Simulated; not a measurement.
# CrSi4Mo: from a guess to a relaxed structure, part 2 of 3

Aim: relax a trial structure of CrSi4Mo and see where it ends.

DFT PBE, scalar-relativistic, plane waves, PAW. Earlier steps stand in the parts before.

**4. Relaxation on the finer mesh**

The end of the coarse run is made exact in the group found at a tolerance of 0.06 Å and reduced to its primitive cell. The moments had died out, so spin is switched off.

The input, input.yaml:

```yaml
crystal:
  lattice:
    - [3.155416832, 0.0, 0.0]
    - [0.0, 3.155416832, 0.0]
    - [0.0, 0.0, 7.7163009356]
  atoms:
    - { symbol: Cr, position: [0.0, 0.0, 0.0] }
    - { symbol: Si, position: [0.0, 0.0, 0.6717288573] }
    - { symbol: Si, position: [0.5, 0.5, 0.1580973118] }
    - { symbol: Si, position: [0.0, 0.0, 0.3282711427] }
    - { symbol: Si, position: [0.5, 0.5, 0.8419026882] }
    - { symbol: Mo, position: [0.5, 0.5, 0.5] }
basis:
  ecutwfc: 420
kpoints:
  mp_grid: { grid: [12, 12, 6] }
hamiltonian:
  xc: pbe
scf:
  occupations: { method: gaussian, width: 0.1 }
output:
  forces: true
  stress: true
  eigenvalues: true
relax:
  adjacent_minimum: "off"
  f_tol: 0.01
  max_steps: 80
  cell: { stress_tol: 0.05 }
```

The run is started by

```sh
$ dft run input.yaml --threads 1 --pin off --max-ram 2560MiB --backend cpu --events-out ev --progress --plain --runs-dir out
```

Standard output:

```text
Warning: RAYON_NUM_THREADS=1 ignored (pool sized by the plan → 1); use --threads N
Engine: dft, x86_64-unknown-linux-gnu
Pseudopotentials: kind: paw
Pseudopotential: Cr, paw, valence charge 14, recommended cutoff 420 eV (normal), Cr.paw
Pseudopotential: Si, paw, valence charge 4, recommended cutoff 420 eV (normal), Si.paw
Pseudopotential: Mo, paw, valence charge 14, recommended cutoff 420 eV (normal), Mo.paw
Functional definition: PBE
  parameter kappa = 0.804
  parameter beta = 0.06672455060314922
  exchange = pbe_x(kappa = kappa, mu = beta*pi^2/3)
  correlation = pbe_c(beta = beta)
Crystal: 6 atoms, lattice volume = 76.829 Å³
Basis set: ecut = 420 eV, 1521 PW (Γ), exchange–correlation on 48×48×108 points (8 copies of the dense FFT grid, shifted against one another)
Bands: 28, of which v1, the nominal top of the filled ones, is band 22 counted from 1 (21 counted from 0)
Symmetry: 16 space group operations
Space group: P4/mmm (ITA 123), of the structure as read, at distance tolerance 4.3e-5 Å
k-points: 112 of 864
Non-local potential: Cr, projectors of the file, l = 0: 3, l = 1: 2, l = 2: 3, l = 3: 1
Non-local potential: Si, projectors of the file, l = 0: 2, l = 1: 2, l = 2: 2
Non-local potential: Mo, projectors of the file, l = 0: 3, l = 1: 2, l = 2: 2, l = 3: 1
PAW form: soft (Blöchl's): semilocal exchange-correlation on the pseudo side does not see the compensation charge
PAW one-centre angular grid: Cr, 590 points (default); XC on 64 Gauss nodes
PAW one-centre angular grid: Si, 110 points (default); XC on 64 Gauss nodes
PAW one-centre angular grid: Mo, 590 points (default); XC on 64 Gauss nodes
Initial density: superposition of atomic densities (neutral atoms: chi_scale 0, normalization atom), corrected by the library's trained network
Initial wavefunctions: pseudopotential atomic-orbital guess
Functional: x = pbe(κ = 0.804, μ = 0.2195149727645171), c = pbe(β = 0.06672455060314922)
SCF iter   1: F=—  HF=-10879.505630 eV  |F-HF|=—  |Δ(HF+E_count)|=         —  Δρ=5.76e-3  dr2=4.15e-2  ethr=1.77e-3  ⟨swp⟩=6.3  Hψ=14059  notcnv=0
preconditioner: auto → Kerker (q_TF=auto, 2.486 Å⁻¹)  [metal: Δε(μ)=0.068 eV  Ē_g=6.776 eV  σ=0.100 eV  W_gap=0.33  n_scr=18 (ndim 8)  ℏωp=22.4 eV  f_vac=0.000  D(μ)=0.46/eV (n_scr^D=2)]
SCF iter   2: F=—  HF=-10879.503554 eV  |F-HF|=—  |Δ(HF+E_count)|=   2.08e-3  Δρ=3.29e-3  dr2=1.86e-2  ethr=9.44e-5  ⟨swp⟩=1.0  Hψ=4033  notcnv=0  defer=1
SCF iter   3: F=—  HF=-10879.501869 eV  |F-HF|=—  |Δ(HF+E_count)|=   1.68e-3  Δρ=6.22e-4  dr2=3.99e-4  ethr=4.23e-5  ⟨swp⟩=2.1  Hψ=3551  notcnv=0  defer=1
SCF iter   4: F=—  HF=-10879.501814 eV  |F-HF|=—  |Δ(HF+E_count)|=   5.55e-5  Δρ=1.95e-4  dr2=1.52e-4  ethr=9.07e-7  ⟨swp⟩=2.1  Hψ=4159  notcnv=0  defer=1
SCF iter   5: F=—  HF=-10879.501797 eV  |F-HF|=—  |Δ(HF+E_count)|=   1.65e-5  Δρ=6.31e-5  dr2=9.63e-6  ethr=3.45e-7  ⟨swp⟩=1.5  Hψ=3223  notcnv=0  defer=1
SCF iter   6: F=—  HF=-10879.501843 eV  |F-HF|=—  |Δ(HF+E_count)|=   4.60e-5  Δρ=3.87e-5  dr2=2.28e-6  ethr=2.19e-8  ⟨swp⟩=2.0  Hψ=4122  notcnv=0  defer=1
SCF iter   7: F=-10879.501843 eV  HF=-10879.501843 eV  |F-HF|=1.62e-8  |Δ(HF+E_count)|=   1.66e-7  Δρ=5.15e-6  dr2=2.59e-8  ethr=2.27e-10  ⟨swp⟩=7.3  Hψ=13278  notcnv=0
SCF 1 converged in 7 iterations: F = -10879.501843 eV  dr2 = 2.59e-8
relax step   1: F+E_penalty+E_count = -10879.50184286 eV  Δ(F+E_penalty+E_count) = +0.000e0 eV  max|allowed force component| = 5.850e-2 eV/Å  Δτ_max = 0.0000 Å  P = -0.242 GPa  Ω = 76.829 Å³  (7 SCF iters, dr2 threshold 1.00e-7 eV, accepted)
Crystal: 6 atoms, lattice volume = 76.780 Å³
Initial density: handed on by an earlier stage of this run
Initial wavefunctions: those handed on with the density
iter 1 solved again at ethr=4.81e-7 eV; its pass at ethr=3.10e-3 eV (dr2=2.12e-4 eV) is discarded
SCF iter   1: F=—  HF=-10879.502309 eV  |F-HF|=—  |Δ(HF+E_count)|=         —  Δρ=3.69e-4  dr2=2.26e-4  ethr=4.81e-7  ⟨swp⟩=2.0  Hψ=14699  notcnv=0
preconditioner: auto → Kerker (q_TF=auto, 2.487 Å⁻¹)  [metal: Δε(μ)=0.081 eV  Ē_g=6.769 eV  σ=0.100 eV  W_gap=0.42  n_scr=18 (ndim 8)  ℏωp=22.4 eV  f_vac=0.000  D(μ)=0.40/eV (n_scr^D=2)]
SCF iter   2: F=—  HF=-10879.502328 eV  |F-HF|=—  |Δ(HF+E_count)|=   1.93e-5  Δρ=1.85e-4  dr2=7.13e-5  ethr=4.81e-7  ⟨swp⟩=1.0  Hψ=3136  notcnv=0
SCF iter   3: F=—  HF=-10879.502318 eV  |F-HF|=—  |Δ(HF+E_count)|=   1.08e-5  Δρ=3.61e-5  dr2=4.46e-6  ethr=1.62e-7  ⟨swp⟩=1.1  Hψ=3151  notcnv=0
iter 4 did not close the SCF: its close was put off for the readings that it lacked (scf_convergence_deferred on its scf_iter line)
SCF iter   4: F=-10879.502316 eV  HF=-10879.502317 eV  |F-HF|=4.92e-7  |Δ(HF+E_count)|=   8.56e-7  Δρ=1.32e-5  dr2=5.01e-7  ethr=1.01e-8  ⟨swp⟩=2.2  Hψ=4250  notcnv=0
iter 5 did not close the SCF: its close was put off for the readings that it lacked (scf_convergence_deferred on its scf_iter line)
SCF iter   5: F=-10879.502317 eV  HF=-10879.502317 eV  |F-HF|=2.40e-8  |Δ(HF+E_count)|=   4.83e-8  Δρ=5.98e-6  dr2=3.42e-8  ethr=1.14e-9  ⟨swp⟩=1.8  Hψ=3677  notcnv=0
SCF iter   6: F=-10879.502317 eV  HF=-10879.502317 eV  |F-HF|=2.81e-9  |Δ(HF+E_count)|=   8.29e-9  Δρ=1.42e-6  dr2=3.35e-9  ethr=7.78e-11  ⟨swp⟩=1.8  Hψ=8680  notcnv=0
SCF 2 converged in 6 iterations: F = -10879.502317 eV  dr2 = 3.35e-9
relax step   2: F+E_penalty+E_count = -10879.50231672 eV  Δ(F+E_penalty+E_count) = -4.739e-4 eV  max|allowed force component| = 1.374e-2 eV/Å  Δτ_max = 0.0019 Å  P = -0.101 GPa  Ω = 76.780 Å³  energy of the carried Pulay correction = +1.265e-5 eV  (6 SCF iters, dr2 threshold 6.00e-7 eV, accepted)
Crystal: 6 atoms, lattice volume = 76.733 Å³
iter 1 solved again at ethr=1.28e-7 eV; its pass at ethr=3.10e-3 eV (dr2=5.62e-5 eV) is discarded
SCF iter   1: F=—  HF=-10879.502316 eV  |F-HF|=—  |Δ(HF+E_count)|=         —  Δρ=1.32e-4  dr2=5.57e-5  ethr=1.28e-7  ⟨swp⟩=1.0  Hψ=12480  notcnv=0
preconditioner: auto → Kerker (q_TF=auto, 2.487 Å⁻¹)  [metal: Δε(μ)=0.086 eV  Ē_g=6.772 eV  σ=0.100 eV  W_gap=0.44  n_scr=18 (ndim 8)  ℏωp=22.4 eV  f_vac=0.000  D(μ)=0.40/eV (n_scr^D=2)]
SCF iter   2: F=—  HF=-10879.502366 eV  |F-HF|=—  |Δ(HF+E_count)|=   4.93e-5  Δρ=7.30e-5  dr2=2.10e-5  ethr=1.27e-7  ⟨swp⟩=1.0  Hψ=3136  notcnv=0
SCF iter   3: F=—  HF=-10879.502358 eV  |F-HF|=—  |Δ(HF+E_count)|=   7.85e-6  Δρ=1.16e-5  dr2=8.61e-7  ethr=4.78e-8  ⟨swp⟩=1.4  Hψ=3207  notcnv=0
iter 4 did not close the SCF: its close was put off for the readings that it lacked (scf_convergence_deferred on its scf_iter line)
SCF iter   4: F=-10879.502358 eV  HF=-10879.502358 eV  |F-HF|=1.96e-8  |Δ(HF+E_count)|=   8.22e-8  Δρ=3.47e-6  dr2=2.33e-8  ethr=1.96e-9  ⟨swp⟩=2.2  Hψ=4029  notcnv=0
iter 5 did not close the SCF: its close was put off for the readings that it lacked (scf_convergence_deferred on its scf_iter line)
SCF iter   5: F=-10879.502358 eV  HF=-10879.502358 eV  |F-HF|=8.48e-10  |Δ(HF+E_count)|=   2.86e-9  Δρ=1.17e-6  dr2=1.08e-9  ethr=5.29e-11  ⟨swp⟩=2.0  Hψ=4024  notcnv=0
SCF iter   6: F=-10879.502358 eV  HF=-10879.502358 eV  |F-HF|=1.36e-10  |Δ(HF+E_count)|=  2.78e-10  Δρ=3.81e-7  dr2=1.78e-10  ethr=2.46e-12  ⟨swp⟩=1.6  Hψ=8743  notcnv=0
SCF 3 converged in 6 iterations: F = -10879.502358 eV  dr2 = 1.78e-10
relax step   3: F+E_penalty+E_count = -10879.50235774 eV  Δ(F+E_penalty+E_count) = -4.102e-5 eV  max|allowed force component| = 2.953e-3 eV/Å  Δτ_max = 0.0010 Å  P = +0.013 GPa  Ω = 76.733 Å³  energy of the carried Pulay correction = +2.509e-5 eV  (6 SCF iters, dr2 threshold 4.03e-8 eV, accepted)
Initial wavefunctions: pseudopotential atomic-orbital guess (no wavefunctions were taken with the density)
iter 1 solved again at ethr=1.16e-6 eV; its pass at ethr=3.10e-3 eV (dr2=5.11e-4 eV) is discarded
SCF iter   1: F=—  HF=-10879.502284 eV  |F-HF|=—  |Δ(HF+E_count)|=         —  Δρ=2.95e-6  dr2=2.67e-9  ethr=1.16e-6  ⟨swp⟩=2.9  Hψ=20950  notcnv=0
eigensolver tolerance schedule: the retry pair's looser diagonalisation over-reported the residual by 191304.85 of it (diagonalisation noise at an unbounded share of the residual, at the tolerance the schedule requests for it); recorded, not acted on — ethr = c·dr2/N_el stays at c = 1.0e-1
preconditioner: auto → Kerker (q_TF=auto, 2.487 Å⁻¹)  [metal: Δε(μ)=0.084 eV  Ē_g=6.772 eV  σ=0.100 eV  W_gap=0.44  n_scr=18 (ndim 8)  ℏωp=22.4 eV  f_vac=0.000  D(μ)=0.40/eV (n_scr^D=2)]
SCF iter   2: F=—  HF=-10879.502334 eV  |F-HF|=—  |Δ(HF+E_count)|=   4.99e-5  Δρ=1.54e-6  dr2=8.67e-10  ethr=6.07e-12  ⟨swp⟩=3.1  Hψ=7310  notcnv=0
SCF iter   3: F=—  HF=-10879.502334 eV  |F-HF|=—  |Δ(HF+E_count)|=  1.24e-10  Δρ=9.92e-7  dr2=3.06e-10  ethr=1.97e-12  ⟨swp⟩=1.0  Hψ=3136  notcnv=0
iter 4 did not close the SCF: its close was put off for the readings that it lacked (scf_convergence_deferred on its scf_iter line)
SCF iter   4: F=-10879.502334 eV  HF=-10879.502334 eV  |F-HF|=3.64e-12  |Δ(HF+E_count)|=  1.18e-10  Δρ=1.35e-7  dr2=1.15e-11  ethr=1.00e-12  ⟨swp⟩=2.2  Hψ=5434  notcnv=0
iter 5 did not close the SCF: its close was put off for the readings that it lacked (scf_convergence_deferred on its scf_iter line)
SCF iter   5: F=-10879.502334 eV  HF=-10879.502334 eV  |F-HF|=0.00e0  |Δ(HF+E_count)|=  1.82e-12  Δρ=2.82e-8  dr2=6.12e-13  ethr=1.00e-12  ⟨swp⟩=1.0  Hψ=3136  notcnv=0
iter 6 did not close the SCF: its close was put off for the readings that it lacked (scf_convergence_deferred on its scf_iter line)
SCF iter   6: F=-10879.502334 eV  HF=-10879.502334 eV  |F-HF|=3.64e-12  |Δ(HF+E_count)|=    0.00e0  Δρ=1.31e-8  dr2=1.42e-13  ethr=1.00e-12  ⟨swp⟩=1.0  Hψ=3136  notcnv=0
iter 7 did not close the SCF: its close was put off for the readings that it lacked (scf_convergence_deferred on its scf_iter line)
SCF iter   7: F=-10879.502334 eV  HF=-10879.502334 eV  |F-HF|=1.82e-12  |Δ(HF+E_count)|=  1.82e-12  Δρ=3.71e-9  dr2=7.20e-15  ethr=1.00e-12  ⟨swp⟩=1.0  Hψ=3136  notcnv=0
SCF iter   8: F=-10879.502334 eV  HF=-10879.502334 eV  |F-HF|=0.00e0  |Δ(HF+E_count)|=  1.82e-12  Δρ=1.09e-9  dr2=7.60e-16  ethr=1.00e-12  ⟨swp⟩=1.0  Hψ=6732  notcnv=0
SCF 4 converged in 8 iterations: F = -10879.502334 eV  dr2 = 7.60e-16
relax step   4: F+E_penalty+E_count = -10879.50233379 eV  Δ(F+E_penalty+E_count) = +2.395e-5 eV  max|allowed force component| = 2.962e-3 eV/Å  Δτ_max = 0.0000 Å  P = +0.012 GPa  Ω = 76.733 Å³  stress off target by 2.21e-2 GPa  SCF on the basis re-selected at this cell (its energy is not comparable with the rows above)  (8 SCF iters)
basis re-selected at this cell: Δ(F+E_penalty+E_count) = +2.395e-5 eV, ΔP = -0.000 GPa vs the last step (what re-selecting the basis moved, of the pressure what is left beyond the Pulay correction that the steps carried, after the strain that the cell walked since its last selection, with what the two solves' SCF thresholds leave and, on support functions, any second-order correction that the steps lacked; it is no measure of the basis error at this ecutwfc). This SCF's stress stands 2.21e-2 GPa from its target on what of the cell is left free (relax.cell.stress_tol is 5.00e-2 GPa) and its largest allowed force component is 2.96e-3 eV/Å (relax.f_tol is 1.00e-2 eV/Å): within both
SCF converged after 8 iterations
Free energy (F): -10879.502334 eV
Harris-Foulkes:  -10879.502334 eV  (|F-HF|=0.00e0)
Internal energy: -10879.500334 eV  (E = F + TS)
E sigma→0 (E₀):  -10879.501334 eV
Entropy (-TS):   -0.001999 eV (-0.333 meV/atom)
Fermi energy:    15.378144 eV
--- Per-component energies (eV) ---
  E_band       = -185.276574
  E_kinetic    = 964.837325
  E_local      = -2925.991692  (includes V_loc(G=0)·N_el)
  E_nonlocal   = 321.350147
  E_hartree    = 1227.932766
  E_xc         = -553.092668
  E_vxc        = -606.732247  (∫ρ·V_xc dr)
  E_paw        = -6447.907660  (= ΣΔE_a)
  E_vpaw       = -394.606047  (= ΣTr[D̂ρ^β])
  E_aug_tail   = 0.000411  (compensation charges beyond the density's cutoff)
  E_ewald      = -3466.628962
  E_smearing   = -0.001999  (= −TS)
  E_closure    = -0.000000  (closes the sum)
  Σ components = -10879.502334   (vs F -10879.502334, Δ=0.00e0)
--- Forces (eV/Å), atoms counted from 1 ---
  atom   1  Cr    -0.00000000    -0.00000000     0.00000000
  atom   2  Si     0.00000000     0.00000000    -0.00057747
  atom   3  Si     0.00000000     0.00000000     0.00296198
  atom   4  Si     0.00000000     0.00000000     0.00057747
  atom   5  Si     0.00000000     0.00000000    -0.00296198
  atom   6  Mo     0.00000000     0.00000000     0.00000000
  max |Σ_I F_I| component: 4.34e-19 eV/Å
--- Stress (GPa, compression-positive) ---
        0.022100       0.000000       0.000000
        0.000000       0.022100       0.000000
        0.000000       0.000000      -0.007261
  P = ⅓ Tr σ = 0.0123 GPa (0.123 kbar)
--- Band table (eV; the first three rows and the last of 112) ---
  k-point 0: bands = ["-56.1255", "-45.2690", "-27.5382", "-27.5382", "-27.4123", "-19.4665", "-19.3196", "-19.3196", "1.6859", "3.5333", "5.1954", "9.2883", "12.0212", "12.0280", "13.0682", "13.0682", "13.1712", "13.4976", "14.9052", "14.9052", "14.9202", "14.9202", "15.3167", "16.0431", "18.4371", "18.6942", "18.7734", "18.9839"]
  k-point 1: bands = ["-56.1255", "-45.2690", "-27.5382", "-27.5382", "-27.4123", "-19.4666", "-19.3196", "-19.3196", "1.7575", "3.2645", "5.5555", "8.9091", "12.0304", "12.3537", "13.1140", "13.1140", "13.1523", "13.5330", "14.3974", "14.3974", "15.3174", "15.5106", "15.5106", "16.0421", "17.8865", "18.4482", "18.4482", "18.8838"]
  k-point 2: bands = ["-56.1255", "-45.2690", "-27.5382", "-27.5382", "-27.4123", "-19.4666", "-19.3196", "-19.3196", "1.9672", "2.7828", "6.3096", "8.1031", "12.0496", "12.9287", "13.1140", "13.2399", "13.2399", "13.6004", "13.9864", "13.9864", "15.3188", "16.0401", "16.1785", "16.1785", "17.4627", "17.6716", "17.6716", "18.7336"]
  k-point 111: bands = ["-56.1166", "-45.2259", "-27.5937", "-27.5937", "-27.3989", "-19.5671", "-19.5671", "-19.3964", "6.4691", "6.8252", "8.8445", "8.8445", "9.3837", "9.4080", "9.5084", "9.5084", "12.4209", "12.7046", "12.7046", "12.8749", "13.8241", "13.8241", "15.5291", "16.3137", "16.3160", "17.9385", "18.0051", "18.3379"]
--- Relaxed structure (3 steps of the walk, 3 accepted, 1 SCFs on fresh bases) ---
  F+E_penalty+E_count = -10879.50233379 eV   max|allowed force component| = 2.962e-3 eV/Å   (the final SCF, on the basis selected at the relaxed cell)
  cell:  # Å, volume = 76.7331 Å³
    - [3.1557821098061054, -8.934488551560527e-36, 0.0]
    - [-8.934488551560527e-36, 3.1557821098061054, 0.0]
    - [0.0, 0.0, 7.7049272015844625]
  atoms:
    - { symbol: Cr, position: [-5.463805490678266e-37, 8.44406303104823e-38, -4.683600693882647e-21] }
    - { symbol: Si, position: [1.6888126062096457e-37, -3.476967130431623e-38, 0.6720999852262121] }
    - { symbol: Si, position: [0.5, 0.5, 0.15779072535030875] }
    - { symbol: Si, position: [4.073018638505616e-37, -3.476967130431623e-38, 0.32790001477378794] }
    - { symbol: Si, position: [0.5, 0.5, 0.8422092746496911] }
    - { symbol: Mo, position: [0.5, 0.5, 0.49999999999999994] }
```

It took 67 s on 1 thread of Intel Xeon at 2.70GHz, shared host; peak memory 0.53 GiB.

Step by step:

```
step  energy from step 1 (eV/cell)  largest force component (eV/Å)  pressure (GPa)  volume (Å³)
   1                        0.0000                          0.0585           -0.24        76.83
   2                       -0.0005                          0.0137           -0.10        76.78
   3                       -0.0005                          0.0030            0.01        76.73
   4                       -0.0005                          0.0030            0.01        76.73
```

Step 1 is the start. Step 4 repeats the geometry before it on a plane-wave basis chosen anew for that cell, so its energy need not be comparable with the rows above.

|  | before | after | change |
| --- | --- | --- | --- |
| a (Å) | 3.155 | 3.156 | 0.0 % |
| b (Å) | 3.155 | 3.156 | 0.0 % |
| c (Å) | 7.716 | 7.705 | -0.1 % |
| volume (Å³/atom) | 12.80 | 12.79 | -0.1 % |
| shortest distance (Å) | 2.440 | 2.432 | -0.3 % |
| space group (0.01 Å) | P4/mmm | P4/mmm | same |

Forces and stress were held to the start's 16 operations: a distortion of lower symmetry was not tested.

(Part 2 of 3 ends here.)
